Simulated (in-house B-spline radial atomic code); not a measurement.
# Db⁷⁸⁺: excited configurations

Wanted: excitation energies of Db⁷⁸⁺ as differences of total energies (ΔSCF).

The numbers are computed with in-house B-spline radial atomic code version 1 (Dirac-Hartree-Fock, average of configuration, Fermi nucleus, basis-set limit), except any that are marked as measured or tabulated.

**1. The system**

| Item | Value |
| --- | --- |
| element | dubnium (Z = 105) |
| charge | +78 |
| electrons | 27 |
| configuration | [Ar] 3d9 |
| Hamiltonian | Dirac-Coulomb |
| nucleus | Fermi, rms radius 5.960 fm |

Outer shells as boxes (Hund's rule):

[Ar] 3d9
```
[Ar] core
3d [↑↓][↑↓][↑↓][↑↓][↑ ]
```

The boxes draw the filling by Hund's rule, which heavy ions in jj coupling don't follow; these runs average over all states of the configuration.

Settings of the run:

```ini
Z = 105
electrons = 27.0
configuration = [Ar] 3d9
hamiltonian = dirac
method = hf
spin_polarised = False
nucleus = fermi
rms_radius = 5.959947587995139
mass_number = 268
atomic_mass = 268.125669
speed_of_light = 137.035999084
```

The reference is known from an earlier run: -33291.065986 hartree in all. Up to eight levels, counted from the top:

```tsv
orbital	occupation	energy (eV)	<r> (bohr)
2s1/2	2	-37954.1	0.04532
2p1/2	2	-36987.9	0.03586
2p3/2	4	-29354.6	0.04788
3s1/2	2	-13965.8	0.1168
3p1/2	2	-13539.8	0.1085
3p3/2	4	-11606.4	0.1280
3d3/2	3.6	-11002.6	0.1093
3d5/2	5.4	-10640.1	0.1148
```

**2. [Ne] 3s2 3p5 3d9 4s1**

Settings: those of step 1 with these lines changed.

```diff
@@ -2,3 +2,3 @@
 electrons = 27.0
-configuration = [Ar] 3d9
+configuration = [Ne] 3s2 3p5 3d9 4s1
 hamiltonian = dirac
```

From the run's result record (rounded, not every field):

```text
{
  "status": "converged",
  "scf [iteration, energy, orbital gradient]": [
    [1, -32994.1606807, 18.4],
    [2, -33098.3488694, 1.18],
    [3, -33099.0170198, 0.539],
    [4, -33099.1556523, 0.246],
    [5, -33099.191545, 0.0234],
    [6, -33099.1918432, 6.15e-05],
    [7, -33099.1918432, 7.96e-07]
  ],
  "energy [hartree]": {"total": -33099.1918432, "kinetic": 45928.8420081, "nuclear": -82775.4702904, "coulomb": 4101.24538084, "exact_exchange": -353.80894177},
  "breit [hartree]": {"gaunt": 60.86736, "retardation": -5.867814, "frequency_dependence": -1.759944},
  "qed [hartree]": {"self_energy": 61.31714, "uehling": -19.31757, "wichmann_kroll": 1.168754},
  "recoil [hartree]": 0.03945834,
  "total_with_corrections [hartree]": -33002.7444625,
  "orbitals [hartree, bohr; first row names the columns]": [
    ["name", "occ", "eps", "<r>"],
    ["1s1/2", 2.0, -6179.4671, 0.011056],
    ["2s1/2", 2.0, -1398.7271, 0.045295],
    ["2p1/2", 2.0, -1363.2601, 0.035862],
    ["2p3/2", 4.0, -1082.4684, 0.047888],
    ["3s1/2", 2.0, -515.23775, 0.11658],
    ["3p1/2", 1.6667, -500.04538, 0.10827],
    ["3p3/2", 3.3333, -428.72927, 0.12769],
    ["3d3/2", 3.6, -406.6694, 0.10894],
    ["3d5/2", 5.4, -393.28707, 0.11445],
    ["4s1/2", 1.0, -258.23126, 0.2292]
  ],
  "sum_r [bohr^k]": {"-1": 788.7993, "1": 2.454638, "2": 0.3285579},
  "energy_minus_base [hartree]": 191.874143,
  "energy_minus_base_with_corrections [hartree]": 191.364327
}
```

Wall time 0.5 s (1 thread, shared host).

energy_minus_base is the energy less that of the reference run.

**3. [Ar] 3d8 6p1**

Settings: those of step 2 with these lines changed.

```diff
@@ -2,3 +2,3 @@
 electrons = 27.0
-configuration = [Ne] 3s2 3p5 3d9 4s1
+configuration = [Ar] 3d8 6p1
 hamiltonian = dirac
```

Main fields:

```text
{
  "status": "converged",
  "scf [iteration, energy, orbital gradient]": [
    [1, -32890.4592156, 13.0],
    [2, -32991.942054, 0.942],
    [3, -32992.5332373, 0.431],
    [4, -32992.6570588, 0.197],
    [5, -32992.6895339, 0.0173],
    [6, -32992.6897778, 4.31e-05],
    [7, -32992.6897778, 4.86e-07]
  ],
  "energy [hartree]": {"total": -32992.6897778, "kinetic": 45832.1192451, "nuclear": -82494.6647585, "coulomb": 4024.37412434, "exact_exchange": -354.518388718},
  "breit [hartree]": {"gaunt": 61.1392, "retardation": -5.901183, "frequency_dependence": -1.81972},
  "qed [hartree]": {"self_energy": 61.14943, "uehling": -19.23013, "wichmann_kroll": 1.16461},
  "recoil [hartree]": 0.03914267,
  "total_with_corrections [hartree]": -32896.1484321,
  "orbitals [hartree, bohr; first row names the columns]": [
    ["name", "occ", "eps", "<r>"],
    ["1s1/2", 2.0, -6181.7447, 0.011057],
    ["2s1/2", 2.0, -1401.9011, 0.045302],
    ["2p1/2", 2.0, -1366.4796, 0.03584],
    ["2p3/2", 4.0, -1085.7909, 0.047842],
    ["3s1/2", 2.0, -518.3256, 0.11649],
    ["3p1/2", 2.0, -502.82223, 0.10819],
    ["3p3/2", 4.0, -431.26206, 0.12756],
    ["3d3/2", 3.2, -409.85553, 0.10876],
    ["3d5/2", 4.8, -396.3974, 0.11426],
    ["6p1/2", 0.33333, -102.41085, 0.56548],
    ["6p3/2", 0.66667, -95.540385, 0.60717]
  ],
  "sum_r [bohr^k]": {"-1": 786.1223, "1": 2.825126, "2": 0.6667248},
  "energy_minus_base [hartree]": 298.376208,
  "energy_minus_base_with_corrections [hartree]": 297.960357
}
```

It took 0.56 s on 1 thread, shared host.

**4. Run with [Ne] 3s2 3p5 3d9 5d1**

Settings: those of step 3 with these lines changed.

```diff
@@ -2,3 +2,3 @@
 electrons = 27.0
-configuration = [Ar] 3d8 6p1
+configuration = [Ne] 3s2 3p5 3d9 5d1
 hamiltonian = dirac
```

Main fields:

```text
{
  "status": "converged",
  "scf [iteration, energy, orbital gradient]": [
    [1, -32869.0804754, 18.4],
    [2, -32974.3671344, 1.16],
    [3, -32975.0824826, 0.524],
    [4, -32975.2303834, 0.236],
    [5, -32975.2684451, 0.0241],
    [6, -32975.2687775, 6.39e-05],
    [7, -32975.2687775, 7.23e-07]
  ],
  "energy [hartree]": {"total": -32975.2687775, "kinetic": 45709.0026885, "nuclear": -82383.7172743, "coulomb": 4051.77371926, "exact_exchange": -352.327910957},
  "breit [hartree]": {"gaunt": 60.59851, "retardation": -5.838394, "frequency_dependence": -1.766482},
  "qed [hartree]": {"self_energy": 60.95963, "uehling": -19.19751, "wichmann_kroll": 1.162094},
  "recoil [hartree]": 0.03919846,
  "total_with_corrections [hartree]": -32879.3117248,
  "orbitals [hartree, bohr; first row names the columns]": [
    ["name", "occ", "eps", "<r>"],
    ["1s1/2", 2.0, -6182.0559, 0.011056],
    ["2s1/2", 2.0, -1400.6861, 0.045293],
    ["2p1/2", 2.0, -1365.4202, 0.035855],
    ["2p3/2", 4.0, -1084.4946, 0.047879],
    ["3s1/2", 2.0, -516.76346, 0.11655],
    ["3p1/2", 1.6667, -501.74088, 0.10822],
    ["3p3/2", 3.3333, -430.33415, 0.12759],
    ["3d3/2", 3.6, -408.37888, 0.10885],
    ["3d5/2", 5.4, -394.97196, 0.11436],
    ["5d3/2", 0.4, -135.78372, 0.3978],
    ["5d5/2", 0.6, -133.30893, 0.40613]
  ],
  "sum_r [bohr^k]": {"-1": 785.0651, "1": 2.626867, "2": 0.4532146},
  "energy_minus_base [hartree]": 315.797209,
  "energy_minus_base_with_corrections [hartree]": 314.797064
}
```

Run time: 0.6 s. Hardware: 1 thread, shared host.

Radial density 4πr²n(r) and radial functions P(r) = rR(r):

```tsv
r (bohr)	4πr²n	3p3/2	3d5/2	5d5/2
0.00105	50.85	0.0216	0.0001	0.0001
0.00154	75.75	0.0426	0.0004	0.0002
0.00224	106.4	0.0820	0.0011	0.0006
0.00328	140.2	0.1569	0.0032	0.0018
0.00479	167.2	0.2909	0.0091	0.0050
0.00701	175.5	0.5206	0.0256	0.0140
0.0102	161.3	0.8718	0.0682	0.0373
0.0150	145.6	1.3511	0.1780	0.0966
0.0219	163.6	1.7944	0.4254	0.2276
0.0320	196.8	1.8338	0.9215	0.4775
0.0467	176.9	0.9426	1.7276	0.8317
0.0683	145.2	-0.9882	2.6540	1.0505
0.0998	159.8	-2.7990	3.0564	0.5775
0.146	98.06	-2.7899	2.3362	-0.7395
0.213	18.03	-1.2721	0.9959	-1.2169
0.312	1.134	-0.2147	0.1766	0.7583
0.455	3.584	-0.0095	0.0091	1.9000
0.665	0.3783	0.0000	0.0001	0.6353
0.973	0.001041	0.0000	0.0000	0.0342
1.42	2.296e-08	0.0000	0.0000	0.0002
```

Clear maxima of the radial density (full grid of the record): 0.0070, 0.032, 0.100, 0.46 bohr.

X-ray form factor of the spherical density:

```tsv
sinθ/λ (1/Å)	f (electrons)
0	27.000
0.1	26.967
0.2	26.868
0.3	26.706
0.4	26.487
0.6	25.899
0.8	25.160
1	24.324
1.4	22.503
1.8	20.571
2.5	16.967
4	10.291
6	6.243
```

**5. Configuration [Ar] 3d8 7d1**

Settings: those of step 4 with these lines changed.

```diff
@@ -2,3 +2,3 @@
 electrons = 27.0
-configuration = [Ne] 3s2 3p5 3d9 5d1
+configuration = [Ar] 3d8 7d1
 hamiltonian = dirac
```

Main fields:

```text
{
  "status": "converged",
  "scf [iteration, energy, orbital gradient]": [
    [1, -32859.5735457, 12.9],
    [2, -32961.3308952, 0.884],
    [3, -32961.888771, 0.403],
    [4, -32962.0062878, 0.184],
    [5, -32962.0373526, 0.0161],
    [6, -32962.0375714, 4.14e-05],
    [7, -32962.0375714, 5.14e-07]
  ],
  "energy [hartree]": {"total": -32962.0375714, "kinetic": 45791.1862306, "nuclear": -82407.6583086, "coulomb": 4008.78784011, "exact_exchange": -354.353333552},
  "breit [hartree]": {"gaunt": 61.06604, "retardation": -5.890732, "frequency_dependence": -1.814715},
  "qed [hartree]": {"self_energy": 61.13326, "uehling": -19.22748, "wichmann_kroll": 1.164401},
  "recoil [hartree]": 0.03911986,
  "total_with_corrections [hartree]": -32865.5676736,
  "orbitals [hartree, bohr; first row names the columns]": [
    ["name", "occ", "eps", "<r>"],
    ["1s1/2", 2.0, -6182.5103, 0.011057],
    ["2s1/2", 2.0, -1402.5312, 0.0453],
    ["2p1/2", 2.0, -1367.1292, 0.035839],
    ["2p3/2", 4.0, -1086.4107, 0.04784],
    ["3s1/2", 2.0, -518.87898, 0.11648],
    ["3p1/2", 2.0, -503.3771, 0.10819],
    ["3p3/2", 4.0, -431.80539, 0.12756],
    ["3d3/2", 3.2, -410.41553, 0.10874],
    ["3d5/2", 4.8, -396.95359, 0.11425],
    ["7d3/2", 0.4, -67.703112, 0.83625],
    ["7d5/2", 0.6, -66.827997, 0.84783]
  ],
  "sum_r [bohr^k]": {"-1": 785.2936, "1": 3.074879, "2": 1.07114},
  "energy_minus_base [hartree]": 329.028415,
  "energy_minus_base_with_corrections [hartree]": 328.541116
}
```

Run time: 0.57 s. Hardware: 1 thread, shared host.

**6. [Ar] 3d8 6f1**

Settings: those of step 5 with these lines changed.

```diff
@@ -2,3 +2,3 @@
 electrons = 27.0
-configuration = [Ar] 3d8 7d1
+configuration = [Ar] 3d8 6f1
 hamiltonian = dirac
```

Main fields:

```text
{
  "status": "converged",
  "scf [iteration, energy, orbital gradient]": [
    [1, -32881.4665873, 12.9],
    [2, -32983.231265, 0.885],
    [3, -32983.7917668, 0.403],
    [4, -32983.9097661, 0.184],
    [5, -32983.9409421, 0.0161],
    [6, -32983.9411623, 4.24e-05],
    [7, -32983.9411623, 5.11e-07]
  ],
  "energy [hartree]": {"total": -32983.9411623, "kinetic": 45812.3447546, "nuclear": -82466.3508824, "coulomb": 4024.55734194, "exact_exchange": -354.492376433},
  "breit [hartree]": {"gaunt": 61.05182, "retardation": -5.888707, "frequency_dependence": -1.814249},
  "qed [hartree]": {"self_energy": 61.13166, "uehling": -19.22753, "wichmann_kroll": 1.164404},
  "recoil [hartree]": 0.03917523,
  "total_with_corrections [hartree]": -32887.4845888,
  "orbitals [hartree, bohr; first row names the columns]": [
    ["name", "occ", "eps", "<r>"],
    ["1s1/2", 2.0, -6181.9511, 0.011057],
    ["2s1/2", 2.0, -1401.9368, 0.045299],
    ["2p1/2", 2.0, -1366.5453, 0.035838],
    ["2p3/2", 4.0, -1085.8127, 0.047839],
    ["3s1/2", 2.0, -518.26602, 0.11649],
    ["3p1/2", 2.0, -502.76365, 0.10819],
    ["3p3/2", 4.0, -431.20099, 0.12757],
    ["3d3/2", 3.2, -409.80344, 0.10875],
    ["3d5/2", 4.8, -396.34222, 0.11426],
    ["6f5/2", 0.42857, -89.387266, 0.5849],
    ["6f7/2", 0.57143, -88.852782, 0.58922]
  ],
  "sum_r [bohr^k]": {"-1": 785.8526, "1": 2.819178, "2": 0.6629823},
  "energy_minus_base [hartree]": 307.124824,
  "energy_minus_base_with_corrections [hartree]": 306.6242
}
```

Wall time 0.69 s (1 thread, shared host).

**7. All configurations in order**

| net move | configuration | energy above the reference (eV) | with Breit, QED, recoil (eV) | largest <r> (bohr) |
| --- | --- | --- | --- | --- |
| 3p → 4s | [Ne] 3s2 3p5 3d9 4s1 | 5221.16 | 5207.29 | 0.229 |
| 3d → 6p | [Ar] 3d8 6p1 | 8119.23 | 8107.91 | 0.607 |
| 3d → 6f | [Ar] 3d8 6f1 | 8357.29 | 8343.67 | 0.589 |
| 3p → 5d | [Ne] 3s2 3p5 3d9 5d1 | 8593.28 | 8566.06 | 0.406 |
| 3d → 7d | [Ar] 3d8 7d1 | 8953.32 | 8940.06 | 0.848 |

Quantum defects of the promoted electron, δ = n − ζ/√(−2ε) with ζ = 79 and ε its orbital energy in hartree:

| promotion | δ |
| --- | --- |
| 3p → 4s | 0.524 |
| 3d → 6p | 0.352 |
| 3d → 6f | 0.081 |
| 3p → 5d | 0.180 |
| 3d → 7d | 0.184 |

**Reading.** The lowest of them is 3p → 4s at 5221.16 eV and the highest 3d → 7d at 8953.32 eV. Of those tabulated, the defect is largest for 4s (0.52) and least for 6f (0.08); at this charge much of the defect is relativistic. Two partly filled shells share a symmetry and can mix in the average, which may lower the energy, for: 3p → 5d; 3d → 7d. These are averages over configurations, without correlation, not spectroscopic levels.
